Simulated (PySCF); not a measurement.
# NbF5: fields and orbitals, part 3 of 4

For NbF5, the scripts below analyse its density (charges, bond critical points, surface potential), see where an electron leaves and enters, compute its lowest excited states, localise its valence orbitals and measure its response to a uniform field.

PySCF 2.14.0; Gaussian basis, gas phase. The steps go on from the part before.

**5. Excited states (PBE0/def2-svpd)**

input.py reads:

```python
import numpy as np
from pyscf import gto, scf, dft, tdscf
from pyscf.scf import atom_ks, atom_hf
from scipy.linalg import block_diag

def solve(mol, dm0=None, hcore=None):
    mf = (dft.UKS if mol.spin else dft.RKS)(mol, xc='pbe0')
    mf.grids.level = 3
    mf = mf.density_fit(auxbasis='def2-universal-jkfit')
    mf.conv_tol, mf.max_cycle = 1e-8, 80
    if hcore is not None:
        mf.get_hcore = lambda *args: hcore
    mf.kernel(dm0)
    if not mf.converged:
        mf = mf.newton().run(mf.mo_coeff, mf.mo_occ, max_cycle=30)
    assert mf.converged, 'SCF not converged'
    return mf

mol = gto.M(atom='''
F      1.78529    -0.00020    -0.00140
Nb    -0.00011    -0.00005    -0.00004
F     -0.00059    -1.75524    -0.47296
F     -0.00093     1.28735    -1.28351
F      0.00207     0.46804     1.75659
F     -1.78534     0.00025     0.00146
''', basis='def2-svpd', ecp={'Nb': 'def2-svpd'}, charge=0, spin=0, verbose=4)
mf = solve(mol)
td = mf.TDA()
td.nstates, td.singlet, td.conv_tol = 6, False, 1e-5
td.kernel()
td.analyze()
x, y = np.array([p[0] for p in td.xy]), np.array([p[1] + 0 * p[0] for p in td.xy])
f, mu = np.zeros(len(td.e)), np.zeros((len(td.e), 3))
nto = [td.get_nto(state=i + 1, verbose=4) for i in range(len(td.e))]
# spherically averaged free atoms, for the promolecule
atom_ks.AtomSphAverageRKS.init_guess_by_vsap = lambda self, mol=None: self.init_guess_by_minao(mol)  # core potentials
atm = atom_ks.get_atm_nrks(mol, xc='pbe0')
pro = block_diag(*[(atm[a[0]][2] * atm[a[0]][3]) @ atm[a[0]][2].T for a in mol._atom])
np.savez('result.npz', e=td.e, f=f, ok=td.converged, w=[n[0] for n in nto], nto=[n[1] for n in nto], x=x, y=y, c=mf.mo_coeff, occ=mf.mo_occ, eps=mf.mo_energy, pro=pro, mu=mu)
```

Launch:

```sh
$ OMP_NUM_THREADS=1 python input.py
```

The log of the run:

```text
[ENV] PYSCF_TMPDIR <dir>
[ENV] PYSCF_MAX_MEMORY 1650
[INPUT] verbose = 4
[INPUT] num. atoms = 6
[INPUT] num. electrons = 58
[INPUT] charge = 0
[INPUT] spin (= nelec alpha-beta = 2S) = 0
[INPUT] symmetry False subgroup None
[INPUT] Mole.unit = angstrom
[INPUT] Symbol           X                Y                Z      unit          X                Y                Z       unit  Magmom
[INPUT]  1 F      1.785290000000  -0.000200000000  -0.001400000000 AA    3.373709152925  -0.000377945225  -0.002645616574 Bohr   0.0
[INPUT]  2 Nb    -0.000110000000  -0.000050000000  -0.000040000000 AA   -0.000207869874  -0.000094486306  -0.000075589045 Bohr   0.0
[INPUT]  3 F     -0.000590000000  -1.755240000000  -0.472960000000 AA   -0.001114938413  -3.316922882882  -0.893764867874 Bohr   0.0
[INPUT]  4 F     -0.000930000000   1.287350000000  -1.283510000000 AA   -0.001757445296   2.432738926459  -2.425482378141 Bohr   0.0
[INPUT]  5 F      0.002070000000   0.468040000000   1.756590000000 AA    0.003911733078   0.884467415341   3.319474013150 Bohr   0.0
[INPUT]  6 F     -1.785340000000   0.000250000000   0.001460000000 AA   -3.373803639231   0.000472431531   0.002759000142 Bohr   0.0

nuclear repulsion = 325.315269050618
number of shells = 57
number of NR pGTOs = 225
number of NR cGTOs = 149
basis = def2-svpd
ecp = {'Nb': 'def2-svpd'}

******** <class 'pyscf.df.df_jk.DFRKS'> ********
method = DFRKS
initial guess = minao
damping factor = 0
level_shift factor = 0
DIIS = <class 'pyscf.scf.diis.CDIIS'>
diis_start_cycle = 1
diis_space = 8
diis_damp = 0
SCF conv_tol = 1e-08
SCF conv_tol_grad = None
SCF max_cycles = 80
direct_scf = False
XC library pyscf.dft.libxc version 7.0.0
    S. Lehtola, C. Steigemann, M. J.T. Oliveira, and M. A.L. Marques.,  SoftwareX 7, 1–5 (2018)
XC functionals = pbe0
    C. Adamo and V. Barone.,  J. Chem. Phys. 110, 6158 (1999)
    M. Ernzerhof and G. E. Scuseria.,  J. Chem. Phys. 110, 5029 (1999)
radial grids:
    Treutler-Ahlrichs [JCP 102, 346 (1995); DOI:10.1063/1.469408] (M4) radial grids

becke partition: Becke, JCP 88, 2547 (1988); DOI:10.1063/1.454033
pruning grids: <function nwchem_prune at 0xf8bbac69b600>
grids dens level: 3
symmetrized grids: False
atomic radii adjust function: <function treutler_atomic_radii_adjust at 0xf8bbac6d0540>
small_rho_cutoff = 0
Set gradient conv threshold to 0.0001
Initial guess from minao.
tot grids = 93752
******** <class 'pyscf.df.df.DF'> ********
auxbasis = def2-universal-jkfit
init E= -548.523107125103
  HOMO = -0.770034068556867  LUMO = -0.559413951349128  gap/eV = 5.73127
cycle= 1 E= -555.398641003783  delta_E= -6.88  |g|= 1.04  |ddm|= 4.79
  HOMO = -0.342091998786668  LUMO = 0.0175049554623179  gap/eV = 9.78513
cycle= 2 E= -555.42548731298  delta_E= -0.0268  |g|= 0.974  |ddm|= 2.54
  HOMO = -0.433777175257506  LUMO = -0.105837646114387  gap/eV = 8.92369
cycle= 3 E= -555.630218179522  delta_E= -0.205  |g|= 0.371  |ddm|= 1.26
  HOMO = -0.462849077293565  LUMO = -0.108255024870652  gap/eV = 9.64900
cycle= 4 E= -555.651589028707  delta_E= -0.0214  |g|= 0.0565  |ddm|= 0.247
  HOMO = -0.459637407547854  LUMO = -0.108969581819412  gap/eV = 9.54216
cycle= 5 E= -555.652140526662  delta_E= -0.000551  |g|= 0.00493  |ddm|= 0.0521
  HOMO = -0.45971800985014  LUMO = -0.108809593511002  gap/eV = 9.54870
cycle= 6 E= -555.652141942046  delta_E= -1.42e-06  |g|= 0.00377  |ddm|= 0.00567
  HOMO = -0.4598131951005  LUMO = -0.108829443541023  gap/eV = 9.55075
cycle= 7 E= -555.652144251292  delta_E= -2.31e-06  |g|= 0.000547  |ddm|= 0.00266
  HOMO = -0.459833732546226  LUMO = -0.108905559163751  gap/eV = 9.54924
cycle= 8 E= -555.65214431249  delta_E= -6.12e-08  |g|= 2.29e-05  |ddm|= 0.000562
  HOMO = -0.459832868211738  LUMO = -0.108904681286584  gap/eV = 9.54924
cycle= 9 E= -555.652144312626  delta_E= -1.36e-10  |g|= 6.27e-06  |ddm|= 3.06e-05
  HOMO = -0.459833604581861  LUMO = -0.108904129517874  gap/eV = 9.54928
Extra cycle  E= -555.652144312606  delta_E= 2e-11  |g|= 1.21e-05  |ddm|= 1.26e-05
converged SCF energy = -555.652144312606

******** <class 'pyscf.tdscf.rks.TDA'> for <class 'pyscf.df.df_jk.DFRKS'> ********
nstates = 6 triplet
deg_eia_thresh = 1.000e-03
wfnsym = None
conv_tol = 1e-05
eigh lindep = 1e-12
eigh level_shift = 0
eigh max_cycle = 100

Excitation energies (eV)
[7.11817945 7.3009688  7.30139763 7.32967407 7.32989868 7.57817879]

** Triplet excitation energies and oscillator strengths **
Excited State   1:      7.11818 eV    174.18 nm  f=0.0000
      28 -> 31       -0.49330
      29 -> 30        0.49529
Excited State   2:      7.30097 eV    169.82 nm  f=0.0000
      27 -> 30       -0.51250
      28 -> 30        0.25442
      28 -> 31       -0.22654
      29 -> 30       -0.22570
      29 -> 31       -0.25381
Excited State   3:      7.30140 eV    169.81 nm  f=0.0000
      27 -> 31        0.51097
      28 -> 30        0.22654
      28 -> 31        0.25584
      29 -> 30        0.25474
      29 -> 31       -0.22629
Excited State   4:      7.32967 eV    169.15 nm  f=0.0000
      23 -> 30        0.13071
      27 -> 30       -0.47555
      28 -> 30       -0.23551
      28 -> 31        0.26074
      29 -> 30        0.25972
      29 -> 31        0.23548
Excited State   5:      7.32990 eV    169.15 nm  f=0.0000
      23 -> 31       -0.13067
      27 -> 31        0.47710
      28 -> 30       -0.25994
      28 -> 31       -0.23477
      29 -> 30       -0.23382
      29 -> 31        0.26014
Excited State   6:      7.57818 eV    163.61 nm  f=0.0000
      21 -> 30       -0.22566
      22 -> 31       -0.22535
      25 -> 30       -0.43118
      26 -> 31       -0.42990

** Transition electric dipole moments (AU) **
state          X           Y           Z        Dip. S.      Osc.
  1         0.0000      0.0000      0.0000      0.0000      0.0000
  2         0.0000      0.0000      0.0000      0.0000      0.0000
  3         0.0000      0.0000      0.0000      0.0000      0.0000
  4         0.0000      0.0000      0.0000      0.0000      0.0000
  5         0.0000      0.0000      0.0000      0.0000      0.0000
  6         0.0000      0.0000      0.0000      0.0000      0.0000

WARN: ECP detected. Skipping calculation of transition velocity and magnetic dipole moments, which have not yet been implemented.

State 1: 7.11818 eV  NTO largest component 0.4982698227172266
    occ-NTO: 0.995165 (MO #29)
    vir-NTO: 0.998718 (MO #30)
State 2: 7.30097 eV  NTO largest component 0.7633486460618888
    occ-NTO: 0.830535 (MO #27) + -0.397175 (MO #28) + 0.381657 (MO #29)
    vir-NTO: 0.998754 (MO #30)
State 3: 7.3014 eV  NTO largest component 0.7624037416721697
    occ-NTO: 0.828607 (MO #27) + 0.399461 (MO #28) + -0.383216 (MO #29)
    vir-NTO: 0.998690 (MO #31)
State 4: 7.32967 eV  NTO largest component 0.7461872201538885
    occ-NTO: 0.787947 (MO #27) + 0.316638 (MO #28) + -0.478976 (MO #29)
    vir-NTO: 0.988059 (MO #30)
State 5: 7.3299 eV  NTO largest component 0.7485588450738309
    occ-NTO: 0.788998 (MO #27) + -0.316522 (MO #28) + 0.477494 (MO #29)
    vir-NTO: 0.988492 (MO #31)
State 6: 7.57818 eV  NTO largest component 0.4950294920304954
    occ-NTO: 0.454739 (MO #21) + 0.869238 (MO #25)
    vir-NTO: 0.998920 (MO #30)
Spherically averaged atomic KS for {'Nb', 'F'}

******** <class 'pyscf.scf.atom_ks.AtomSphAverageRKS'> ********
method = AtomSphAverageRKS
initial guess = vsap
damping factor = 0
level_shift factor = 0
diis_start_cycle = 1
diis_space = 12
SCF conv_tol = 1e-09
SCF conv_tol_grad = None
SCF max_cycles = 50
direct_scf = True
direct_scf_tol = 1e-13
XC library pyscf.dft.libxc version 7.0.0
    S. Lehtola, C. Steigemann, M. J.T. Oliveira, and M. A.L. Marques.,  SoftwareX 7, 1–5 (2018)
XC functionals = pbe0
    C. Adamo and V. Barone.,  J. Chem. Phys. 110, 6158 (1999)
    M. Ernzerhof and G. E. Scuseria.,  J. Chem. Phys. 110, 5029 (1999)
radial grids:
    Treutler-Ahlrichs [JCP 102, 346 (1995); DOI:10.1063/1.469408] (M4) radial grids

becke partition: Becke, JCP 88, 2547 (1988); DOI:10.1063/1.454033
pruning grids: <function nwchem_prune at 0xf8bbac69b600>
grids dens level: 3
symmetrized grids: False
atomic radii adjust function: <function treutler_atomic_radii_adjust at 0xf8bbac6d0540>
User specified grid scheme (100, 434)
small_rho_cutoff = 0
Set gradient conv threshold to 3.16228e-05
tot grids = 25232
init E= 225.868645788202
cycle= 1 E= 225.859434318488  delta_E= -0.00921  |g|=    0  |ddm|= 0.123
cycle= 2 E= 225.859423110364  delta_E= -1.12e-05  |g|=    0  |ddm|= 0.0419
cycle= 3 E= 225.859133056799  delta_E= -0.00029  |g|=    0  |ddm|= 0.0216
cycle= 4 E= 225.85913304799  delta_E= -8.81e-09  |g|=    0  |ddm|= 0.000537
cycle= 5 E= 225.859133001132  delta_E= -4.69e-08  |g|=    0  |ddm|= 0.000297
cycle= 6 E= 225.859133001115  delta_E= -1.66e-11  |g|=    0  |ddm|= 4.78e-05
Extra cycle  E= 225.859133001111  delta_E= -4.52e-12  |g|=    0  |ddm|= 4.86e-05
Atomic HF for atom  F  converged. SCF energy = 225.859133001111

******** <class 'pyscf.scf.atom_ks.AtomSphAverageRKS'> ********
method = AtomSphAverageRKS
initial guess = vsap
damping factor = 0
level_shift factor = 0
diis_start_cycle = 1
diis_space = 12
SCF conv_tol = 1e-09
SCF conv_tol_grad = None
SCF max_cycles = 50
direct_scf = True
direct_scf_tol = 1e-13
XC library pyscf.dft.libxc version 7.0.0
    S. Lehtola, C. Steigemann, M. J.T. Oliveira, and M. A.L. Marques.,  SoftwareX 7, 1–5 (2018)
XC functionals = pbe0
    C. Adamo and V. Barone.,  J. Chem. Phys. 110, 6158 (1999)
    M. Ernzerhof and G. E. Scuseria.,  J. Chem. Phys. 110, 5029 (1999)
radial grids:
    Treutler-Ahlrichs [JCP 102, 346 (1995); DOI:10.1063/1.469408] (M4) radial grids

becke partition: Becke, JCP 88, 2547 (1988); DOI:10.1063/1.454033
pruning grids: <function nwchem_prune at 0xf8bbac69b600>
grids dens level: 3
symmetrized grids: False
atomic radii adjust function: <function treutler_atomic_radii_adjust at 0xf8bbac6d0540>
User specified grid scheme (100, 434)
small_rho_cutoff = 0
Set gradient conv threshold to 3.16228e-05
tot grids = 23448
init E= 275.645108544611
cycle= 1 E= 268.872049062254  delta_E= -6.77  |g|=    0  |ddm|= 3.58
cycle= 2 E= 268.849557476775  delta_E= -0.0225  |g|=    0  |ddm|= 3.37
cycle= 3 E= 268.715225546193  delta_E= -0.134  |g|=    0  |ddm|= 1.33
cycle= 4 E= 268.714843629083  delta_E= -0.000382  |g|=    0  |ddm|= 0.302
cycle= 5 E= 268.714044017718  delta_E= -0.0008  |g|=    0  |ddm|= 0.119
cycle= 6 E= 268.714040015629  delta_E= -4e-06  |g|=    0  |ddm|= 0.0288
cycle= 7 E= 268.714031521109  delta_E= -8.49e-06  |g|=    0  |ddm|= 0.0123
cycle= 8 E= 268.714031487987  delta_E= -3.31e-08  |g|=    0  |ddm|= 0.00255
cycle= 9 E= 268.71403141686  delta_E= -7.11e-08  |g|=    0  |ddm|= 0.00113
cycle= 10 E= 268.714031416602  delta_E= -2.58e-10  |g|=    0  |ddm|= 0.000221
Extra cycle  E= 268.714031416427  delta_E= -1.75e-10  |g|=    0  |ddm|= 0.000167
Atomic HF for atom  Nb  converged. SCF energy = 268.714031416427
```

Wall time 8.2 min (1 thread of Arm Neoverse V1, shared host); peak memory 0.77 GiB.

**6. What the saved matrices give**

TDA triplet states:

```tsv
state	energy (eV)	leading pair's weight
T1	7.12	0.50
T2	7.30	0.76
T3	7.30	0.76
T4	7.33	0.75
T5	7.33	0.75
T6	7.58	0.49
```

**7. Localised orbitals (PBE0/def2-svp)**

input.py reads:

```python
import numpy as np
from pyscf import gto, scf, dft, lo
from pyscf.data.elements import chemcore

def solve(mol, dm0=None, hcore=None):
    mf = (dft.UKS if mol.spin else dft.RKS)(mol, xc='pbe0')
    mf.grids.level = 3
    mf = mf.density_fit(auxbasis='def2-universal-jkfit')
    mf.conv_tol, mf.max_cycle = 1e-8, 80
    if hcore is not None:
        mf.get_hcore = lambda *args: hcore
    mf.kernel(dm0)
    if not mf.converged:
        mf = mf.newton().run(mf.mo_coeff, mf.mo_occ, max_cycle=30)
    assert mf.converged, 'SCF not converged'
    return mf

mol = gto.M(atom='''
F      1.78529    -0.00020    -0.00140
Nb    -0.00011    -0.00005    -0.00004
F     -0.00059    -1.75524    -0.47296
F     -0.00093     1.28735    -1.28351
F      0.00207     0.46804     1.75659
F     -1.78534     0.00025     0.00146
''', basis='def2-svp', ecp={'Nb': 'def2-svp'}, charge=0, spin=0, verbose=4)
mf = solve(mol)
occ_all = mf.mo_coeff[:, mf.mo_occ > 0]
occ = occ_all[:, chemcore(mol):]
pm = lo.PM(mol, occ, pop_method='meta_lowdin')
loc = pm.kernel()
for _ in range(5):
    new, stable = pm.stability_jacobi(return_status=True)
    if stable:
        break
    loc = pm.kernel(new)
fock, s = mf.get_fock(), mf.get_ovlp()
ortho = lo.orth_ao(mol, 'meta_lowdin')
labels = mol.ao_labels(fmt=None)
vir = loc[:, :0]
both = np.hstack([loc, vir])
p = (ortho.T @ s @ both) ** 2
pop = np.array([p[[l[0] == a for l in labels]].sum(0) for a in range(mol.natm)])
spd = np.array([[p[[l[0] == a and l[2][-1] == k for l in labels]].sum(0) for k in 'spd'] for a in range(mol.natm)])
eps = np.einsum('pi,pq,qi->i', both, fock, both)
for i in np.argsort(eps):
    top = np.argsort(-pop[:, i])[:3]
    print('%3d %s %9.4f Eh ' % (i + 1, 'occ' if i < loc.shape[1] else 'vir', eps[i]), '  '.join('%s%d %.3f' % (mol.atom_symbol(a), a + 1, pop[a, i]) for a in top))
np.savez('result.npz', c=both, nocc=loc.shape[1], pop=pop, spd=spd, eps=eps, e=mf.e_tot)
```

Launch:

```sh
$ OMP_NUM_THREADS=1 python input.py
```

The log of the run:

```text
[ENV] PYSCF_TMPDIR <dir>
[ENV] PYSCF_MAX_MEMORY 1650
[INPUT] verbose = 4
[INPUT] num. atoms = 6
[INPUT] num. electrons = 58
[INPUT] charge = 0
[INPUT] spin (= nelec alpha-beta = 2S) = 0
[INPUT] symmetry False subgroup None
[INPUT] Mole.unit = angstrom
[INPUT] Symbol           X                Y                Z      unit          X                Y                Z       unit  Magmom
[INPUT]  1 F      1.785290000000  -0.000200000000  -0.001400000000 AA    3.373709152925  -0.000377945225  -0.002645616574 Bohr   0.0
[INPUT]  2 Nb    -0.000110000000  -0.000050000000  -0.000040000000 AA   -0.000207869874  -0.000094486306  -0.000075589045 Bohr   0.0
[INPUT]  3 F     -0.000590000000  -1.755240000000  -0.472960000000 AA   -0.001114938413  -3.316922882882  -0.893764867874 Bohr   0.0
[INPUT]  4 F     -0.000930000000   1.287350000000  -1.283510000000 AA   -0.001757445296   2.432738926459  -2.425482378141 Bohr   0.0
[INPUT]  5 F      0.002070000000   0.468040000000   1.756590000000 AA    0.003911733078   0.884467415341   3.319474013150 Bohr   0.0
[INPUT]  6 F     -1.785340000000   0.000250000000   0.001460000000 AA   -3.373803639231   0.000472431531   0.002759000142 Bohr   0.0

nuclear repulsion = 325.315269050618
number of shells = 41
number of NR pGTOs = 177
number of NR cGTOs = 101
basis = def2-svp
ecp = {'Nb': 'def2-svp'}

******** <class 'pyscf.df.df_jk.DFRKS'> ********
method = DFRKS
initial guess = minao
damping factor = 0
level_shift factor = 0
DIIS = <class 'pyscf.scf.diis.CDIIS'>
diis_start_cycle = 1
diis_space = 8
diis_damp = 0
SCF conv_tol = 1e-08
SCF conv_tol_grad = None
SCF max_cycles = 80
direct_scf = False
XC library pyscf.dft.libxc version 7.0.0
    S. Lehtola, C. Steigemann, M. J.T. Oliveira, and M. A.L. Marques.,  SoftwareX 7, 1–5 (2018)
XC functionals = pbe0
    C. Adamo and V. Barone.,  J. Chem. Phys. 110, 6158 (1999)
    M. Ernzerhof and G. E. Scuseria.,  J. Chem. Phys. 110, 5029 (1999)
radial grids:
    Treutler-Ahlrichs [JCP 102, 346 (1995); DOI:10.1063/1.469408] (M4) radial grids

becke partition: Becke, JCP 88, 2547 (1988); DOI:10.1063/1.454033
pruning grids: <function nwchem_prune at 0xebe828fe7600>
grids dens level: 3
symmetrized grids: False
atomic radii adjust function: <function treutler_atomic_radii_adjust at 0xebe82901c540>
small_rho_cutoff = 0
Set gradient conv threshold to 0.0001
[... 1 set-up line as earlier in the session ...]
tot grids = 93752
******** <class 'pyscf.df.df.DF'> ********
auxbasis = def2-universal-jkfit
init E= -548.554480343064
  HOMO = -0.771766452697935  LUMO = -0.551353524571069  gap/eV = 5.99774
cycle= 1 E= -555.428112401492  delta_E= -6.87  |g|= 0.923  |ddm|= 3.91
  HOMO = -0.344300446472076  LUMO = 0.0227913610050017  gap/eV = 9.98908
cycle= 2 E= -555.497260332675  delta_E= -0.0691  |g|= 0.716  |ddm|= 1.72
  HOMO = -0.436412700576328  LUMO = -0.110230787659141  gap/eV = 8.87586
cycle= 3 E= -555.603017556913  delta_E= -0.106  |g|= 0.321  |ddm|= 0.915
  HOMO = -0.454869941641412  LUMO = -0.101037267204128  gap/eV = 9.62828
cycle= 4 E= -555.62017703068  delta_E= -0.0172  |g|= 0.0412  |ddm|= 0.21
  HOMO = -0.453962239546381  LUMO = -0.103978592700623  gap/eV = 9.52354
cycle= 5 E= -555.620503190172  delta_E= -0.000326  |g|= 0.00365  |ddm|= 0.0335
  HOMO = -0.454120117471344  LUMO = -0.103710211699047  gap/eV = 9.53514
cycle= 6 E= -555.620503759393  delta_E= -5.69e-07  |g|= 0.00325  |ddm|= 0.00417
  HOMO = -0.454079918220954  LUMO = -0.103736414487526  gap/eV = 9.53333
cycle= 7 E= -555.620505556145  delta_E= -1.8e-06  |g|= 0.000254  |ddm|= 0.00192
  HOMO = -0.454092117277206  LUMO = -0.103776817893677  gap/eV = 9.53256
cycle= 8 E= -555.620505571137  delta_E= -1.5e-08  |g|= 1.63e-05  |ddm|= 0.000263
  HOMO = -0.454091912395341  LUMO = -0.103775893049563  gap/eV = 9.53258
cycle= 9 E= -555.620505571199  delta_E= -6.18e-11  |g|= 7.95e-06  |ddm|= 1.91e-05
  HOMO = -0.454092477101705  LUMO = -0.103775536921089  gap/eV = 9.53261
Extra cycle  E= -555.620505571168  delta_E= 3.07e-11  |g|= 1.55e-05  |ddm|= 1.44e-05
converged SCF energy = -555.620505571168

******** <class 'pyscf.lo.pipek.PipekMezey'> ********
conv_tol = 1e-06
conv_tol_grad = None
max_cycle = 100
max_stepsize = 0.05
max_iters = 20
kf_interval = 5
kf_trust_region = 5
ah_start_tol = 1000000000.0
ah_start_cycle = 1
ah_level_shift = 0
ah_conv_tol = 1e-12
ah_lindep = 1e-14
ah_max_cycle = 40
ah_trust_region = 3
init_guess = atomic
algorithm = ciah
pop_method = meta_lowdin
exponent = 2
Set conv_tol_grad to 0.000316228
Init f(x)= 21.461591153264  |g|= 0.230421
macro= 1  f(x)= 21.484362814574  delta_f= 0.0227717  |g|= 0.0376858  3 KF 10 Hx
macro= 2  f(x)= 21.486664677053  delta_f= 0.00230186  |g|= 0.00117416  4 KF 13 Hx
macro= 3  f(x)= 21.486665001829  delta_f= 3.24776e-07  |g|= 0.000370504  2 KF 6 Hx
macro= 4  f(x)= 21.486665001821  delta_f= -7.7236e-12  |g|= 6.15011e-05  1 KF 1 Hx
macro X = 4  f(x)= 21.486665001821  |g|= 6.15011e-05  8 intor 10 KF 30 Hx
Rotating orbital pair (23,13) by 0.25 Pi. delta_f= 0.011860595624158

******** <class 'pyscf.lo.pipek.PipekMezey'> ********
conv_tol = 1e-06
conv_tol_grad = None
max_cycle = 100
max_stepsize = 0.05
max_iters = 20
kf_interval = 5
kf_trust_region = 5
ah_start_tol = 1000000000.0
ah_start_cycle = 1
ah_level_shift = 0
ah_conv_tol = 1e-12
ah_lindep = 1e-14
ah_max_cycle = 40
ah_trust_region = 3
init_guess = atomic
algorithm = ciah
pop_method = meta_lowdin
exponent = 2
Set conv_tol_grad to 0.000316228
Init f(x)= 21.498525597445  |g|= 0.0389767
macro= 1  f(x)= 21.498645591876  delta_f= 0.000119994  |g|= 0.0389767  1 KF 3 Hx
macro= 2  f(x)= 21.498645591877  delta_f= 1.12266e-12  |g|= 1.9742e-05  1 KF 1 Hx
macro X = 2  f(x)= 21.498645591877  |g|= 1.9742e-05  4 intor 2 KF 4 Hx
PipekMezey is stable in the Jacobi stability analysis
  1 occ   -2.5141 Eh  Nb2 0.999  F6 0.000  F1 0.000
  4 occ   -1.6273 Eh  Nb2 1.000  F5 0.000  F4 0.000
  3 occ   -1.5133 Eh  Nb2 0.975  F3 0.012  F4 0.007
  2 occ   -1.4983 Eh  Nb2 0.972  F6 0.012  F1 0.012
  6 occ   -1.1441 Eh  F3 0.982  Nb2 0.017  F5 0.000
  7 occ   -1.1334 Eh  F4 0.982  Nb2 0.017  F5 0.000
  8 occ   -1.1280 Eh  F5 0.983  Nb2 0.016  F4 0.000
  5 occ   -1.0976 Eh  F6 0.982  Nb2 0.017  F5 0.000
  9 occ   -1.0975 Eh  F1 0.982  Nb2 0.017  F5 0.000
 10 occ   -0.6703 Eh  F6 0.885  Nb2 0.109  F1 0.004
 22 occ   -0.6701 Eh  F1 0.886  Nb2 0.109  F6 0.004
 15 occ   -0.6430 Eh  F3 0.852  Nb2 0.146  F4 0.001
 14 occ   -0.6320 Eh  F4 0.850  Nb2 0.147  F3 0.001
 13 occ   -0.6206 Eh  F5 0.848  Nb2 0.149  F3 0.001
 24 occ   -0.5060 Eh  F4 0.960  Nb2 0.037  F3 0.001
 19 occ   -0.5050 Eh  F5 0.959  Nb2 0.038  F3 0.001
 23 occ   -0.5019 Eh  F3 0.961  Nb2 0.036  F4 0.001
 12 occ   -0.4994 Eh  F5 0.962  Nb2 0.035  F6 0.001
 18 occ   -0.4993 Eh  F4 0.948  Nb2 0.049  F6 0.001
 11 occ   -0.4992 Eh  F3 0.933  Nb2 0.063  F6 0.002
 17 occ   -0.4983 Eh  F6 0.910  Nb2 0.086  F1 0.002
 21 occ   -0.4982 Eh  F1 0.910  Nb2 0.086  F6 0.002
 16 occ   -0.4939 Eh  F6 0.951  Nb2 0.047  F5 0.001
 20 occ   -0.4938 Eh  F1 0.951  Nb2 0.046  F5 0.001
```

Wall time 10 s (1 thread of Arm Neoverse V1, shared host); peak memory 0.44 GiB.

(Part 3 of 4 ends here.)
